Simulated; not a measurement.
The system is MnNiO2.

```
Ni Mn O
1.0
     3.09444    0.00000    0.00000
     0.00000    3.09444    0.00000
     0.00000    0.00000    4.37409
Ni Mn O
1 1 2
Direct
  0.00000 0.00000 0.00000
  0.50000 0.50000 0.50000
  0.00000 0.00000 0.50000
  0.50000 0.50000 0.00000
```

The cell comes from a database or a generator and needn't be the stable form of this composition.

Base run:

* Program: an electronic-structure code
* Functional: LDA
* Potentials or basis: all-electron LAPW, scalar-relativistic
* Cutoff: 315 eV
* Density cutoff: 1259 eV
* Basis error allowed: 0.002 eV/atom
* k mesh: 9 × 9 × 6
* Occupations: fermi-dirac, width 0.05 eV
* Spin: collinear spin, ferromagnetic start
* Starting moments: [1.0, 4.0, 0.0, 0.0] μB

Its results: pressure -23.7 GPa; net moment 5.88 μB per cell; site moments Ni +1.27; Mn +4.02; O +0.19, +0.20 μB.

Q: The run is repeated on the same cell with these changes: functional from LDA to PBEsol. What comes out?

A: Pressure -14.9 GPa; net moment 6.26 μB per cell; site moments Ni +1.46; Mn +4.16; O +0.21, +0.24 μB.


Caveats: only a ferromagnetic start was run, and an antiferromagnetic order may lie lower in energy.

Not every run made on this cell is shown here.

Wall time of the runs with 4 atoms in the input: PBEsol band structure, 47 s; LDA band structure, 49 s. They ran on 4 threads of Arm Neoverse N1. The times give a sense of scale, and aren't a controlled comparison. The hosts were shared, and the program was a development build.
